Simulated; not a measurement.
# NaTcO3 (Pm-3m): equation of state with a fit in Python

Where is the equilibrium volume of NaTcO3 (Pm-3m), and how stiff is it? A script is to give an equation of state with a fit; the system is NaTcO3 (Pm-3m).

Program: an electronic-structure code, driven from Python. Level of theory: DFT PBEsol, plane waves, PAW. These are calculated values, not measurements.

**1. The structure**

Symmetry: Pm-3m, No. 221, cubic system. The conventional cell has a = 3.815 Å, b = 3.815 Å, c = 3.815 Å, α = 90.00°, β = 90.00°, γ = 90.00°. Na (site symmetry m-3m) has 12 O at 2.70 Å as nearest neighbours. Around Tc (site symmetry m-3m) lie 6 O at 1.91 Å. O (site symmetry 4/mmm) has 2 Tc at 1.91 Å and 4 Na at 2.70 Å as nearest neighbours.

No structure file is read: the coordinates are typed or built in the script.

**2. Script**

Input file run_eos.py:

```python
"""Bulk modulus of NaTcO3 from an E(V) curve."""

import dft
import numpy as np
from pymatgen.analysis.eos import EOS

vectors0 = np.array([
    [3.815374, 0.0, 0.0],
    [0.0, 3.815374, 0.0],
    [0.0, 0.0, 3.815374],
])
sites = [
    ("Na", [0.0, 0.0, 0.0]),
    ("Tc", [0.5, 0.5, 0.5]),
    ("O", [0.5, 0.5, 0.0]),
    ("O", [0.5, 0.0, 0.5]),
    ("O", [0.0, 0.5, 0.5]),
]


def build(cell):
    crystal = dft.Crystal(lattice=dft.Lattice.of(cell))
    for symbol, position in sites:
        crystal = crystal.atom(symbol, position)
    return crystal

# scale the volume, keep shape and fractions
volumes, energies, pressures = [], [], []
for scale in np.linspace(0.95, 1.07, 5):
    cell = vectors0 * scale ** (1 / 3)
    base = (
        build(cell).calculation()
        .functional("pbesol")
        .pseudopotentials("paw")
        .occupations("cold")
        .basis(600)
        .kpoints(6, 6, 6)
        .stress()
    )
    report = base.run().report
    volumes.append(abs(np.linalg.det(cell)) / len(sites))
    energies.append(report["free_energy_ev"] / len(sites))
    pressures.append(np.trace(report["stress_gpa"]) / 3)
    print(f"V = {volumes[-1]:8.4f} A^3/atom  F = {energies[-1]:.5f} eV/atom  P = {pressures[-1]:8.3f} GPa")

for form in ["murnaghan"]:
    fit = EOS(eos_name=form).fit(volumes, energies)
    print(f"{form:18s} V0 {fit.v0:8.4f} A^3/atom  B0 {fit.b0_GPa:7.1f} GPa  B1 {fit.b1:5.2f}")
```

**3. The input behind the calls**

The package turns the script's settings into the engine's input (first run):

```yaml
crystal:
  lattice:
    - [3.7506941488474075, 0.0, 0.0]
    - [0.0, 3.7506941488474075, 0.0]
    - [0.0, 0.0, 3.7506941488474075]
  atoms:
    - { symbol: Na, position: [0.0, 0.0, 0.0] }
    - { symbol: Tc, position: [0.5, 0.5, 0.5] }
    - { symbol: O, position: [0.5, 0.5, 0.0] }
    - { symbol: O, position: [0.5, 0.0, 0.5] }
    - { symbol: O, position: [0.0, 0.5, 0.5] }
basis:
  ecutwfc: 600.0
kpoints:
  mp_grid:
    grid: [6, 6, 6]
hamiltonian:
  xc: pbesol
  pseudopotentials:
    kind: paw
scf:
  occupations:
    method: cold
output:
  stress: true
```

**4. The run**

Run with:

```sh
$ python run_eos.py
```

The program printed:

```text
V =  10.5527 A^3/atom  F = -1699.33194 eV/atom  P =   12.524 GPa
V =  10.8860 A^3/atom  F = -1699.34973 eV/atom  P =    4.790 GPa
V =  11.2192 A^3/atom  F = -1699.35270 eV/atom  P =   -1.754 GPa
V =  11.5525 A^3/atom  F = -1699.34314 eV/atom  P =   -7.283 GPa
V =  11.8857 A^3/atom  F = -1699.32300 eV/atom  P =  -11.951 GPa
murnaghan          V0  11.1241 A^3/atom  B0   210.1 GPa  B1  4.66
```

Run time: 16 s. Hardware: 1 thread of Arm Neoverse V1, shared host; peak memory 0.5 GiB.

**5. What changed from run to run**

The engine's inputs for some of the other runs:

Run 2, against run 1:

```diff
@@ -3,3 +3,3 @@
-    - [3.7506941488474075, 0.0, 0.0]
-    - [0.0, 3.7506941488474075, 0.0]
-    - [0.0, 0.0, 3.7506941488474075]
+    - [3.789766691524164, 0.0, 0.0]
+    - [0.0, 3.789766691524164, 0.0]
+    - [0.0, 0.0, 3.789766691524164]
```

Run 3, against run 1:

```diff
@@ -3,3 +3,3 @@
-    - [3.7506941488474075, 0.0, 0.0]
-    - [0.0, 3.7506941488474075, 0.0]
-    - [0.0, 0.0, 3.7506941488474075]
+    - [3.828049754247115, 0.0, 0.0]
+    - [0.0, 3.828049754247115, 0.0]
+    - [0.0, 0.0, 3.828049754247115]
```

Run 4, against run 1:

```diff
@@ -3,3 +3,3 @@
-    - [3.7506941488474075, 0.0, 0.0]
-    - [0.0, 3.7506941488474075, 0.0]
-    - [0.0, 0.0, 3.7506941488474075]
+    - [3.8655820471910047, 0.0, 0.0]
+    - [0.0, 3.8655820471910047, 0.0]
+    - [0.0, 0.0, 3.8655820471910047]
```

**6. The runs side by side**

One row for each of the 5 runs:

```
run  volume (Å³/atom)  energy from run 3 (meV/atom)  pressure (GPa)  SCF cycles  CPU time (s)
  1            10.553                         20.76           12.52           9           2.8
  2            10.886                          2.97            4.79           9           2.7
  3            11.219                          0.00           -1.75           9           2.8
  4            11.552                          9.56           -7.28           9           2.9
  5            11.886                         29.70          -11.95           9             3
```

Energies are free energies F = E - TS of the smeared occupations. 

**7. Results**

| quantity | value |
| --- | --- |
| runs compared | 5 |
| range of energy | 29.70 meV/atom |
| lowest point, volume (Å³/atom) | 11.219 |
| equilibrium volume (fit) | 11.12 Å³/atom |
| bulk modulus (fit) | 210 GPa |

In words: A third-order Birch-Murnaghan fit through the 5 points (the script's own form differs a little) has its minimum at 11.12 Å³ an atom, 0.1 % above the typed cell, with a bulk modulus of 210 GPa and dB/dP = 4.6. From that minimum the energy rises by 21.3 meV an atom on the compressed side and 30.2 meV on the expanded side. Notes:
- Spin is left out of this run.
- For a metal this k-point mesh is coarse: on a finer one energies can move by several to tens of meV an atom and pressures by half a GPa or more, differences at one mesh by less.
- Pressure is positive in compression.
- The structure comes from a database of computed cells and needn't be a stable or known phase.
